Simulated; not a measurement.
Al2Pd under changes of volume

One of the cells (17.107 Å³/atom); the others are scaled copies at fixed shape and fractional positions:

```xyz
3
Lattice="0.0000 2.9495 2.9495 2.9495 0.0000 2.9495 2.9495 2.9495 0.0000" Properties=species:S:1:pos:R:3 pbc="T T T"
Pd    0.0000    0.0000    0.0000
Al    4.4243    4.4243    4.4243
Al    1.4748    1.4748    1.4748
```

The cell comes from a database or a generator and needn't be the stable form of this composition.

```yaml
Program: an electronic-structure code
Functional: LDA
Potentials_or_basis: all-electron LAPW, scalar-relativistic
Cutoff: 233 eV (chosen from the basis error)
Basis_error_allowed: 0.002 eV/atom
k_mesh: 8 × 8 × 8
Occupations: fermi-dirac, width 0.05 eV
Spin: no spin polarisation
```

```tsv
volume (Å³/atom)	energy over the lowest point (meV/atom)	pressure (GPa)
16.080	5.79	4.2
16.423	0.00	1.3
16.765	0.13	-1.3
17.107	5.48	-3.6
17.449	?	?
17.791	29.76	-7.5
18.133	47.71	-9.2
```

**Question.** What does the run at 17.449 Å³/atom give?

**Answer.** Energy over the lowest point 15.52 meV/atom; pressure -5.7 GPa.

Worked out: A Birch-Murnaghan fit of order 3 (a polynomial in V^(-2/3)) to the other rows has its minimum at 16.59 Å³/atom with B0 = V·E''(V) = 126 GPa and B' = 4.5. It gives 15.53 meV/atom at 17.449 Å³/atom, against the run's 15.52, and -dE/dV = -5.7 GPa, against -5.7.

Energies are extrapolated to zero smearing.

The runs don't all hold the same shells in valence.

Run times: 7 timed runs behind this (LDA single point; inputs of 3 atoms) took 4.7 to 6 s of wall time each (median 4.7 s), on 2 threads of Arm Neoverse V2. Launch command: `dft run input.yaml --threads 2 --pin off --max-ram 8192MiB --backend cpu --events-out ev --progress --plain --runs-dir out`. The hosts were shared, so the times are rough. The program was a development build.
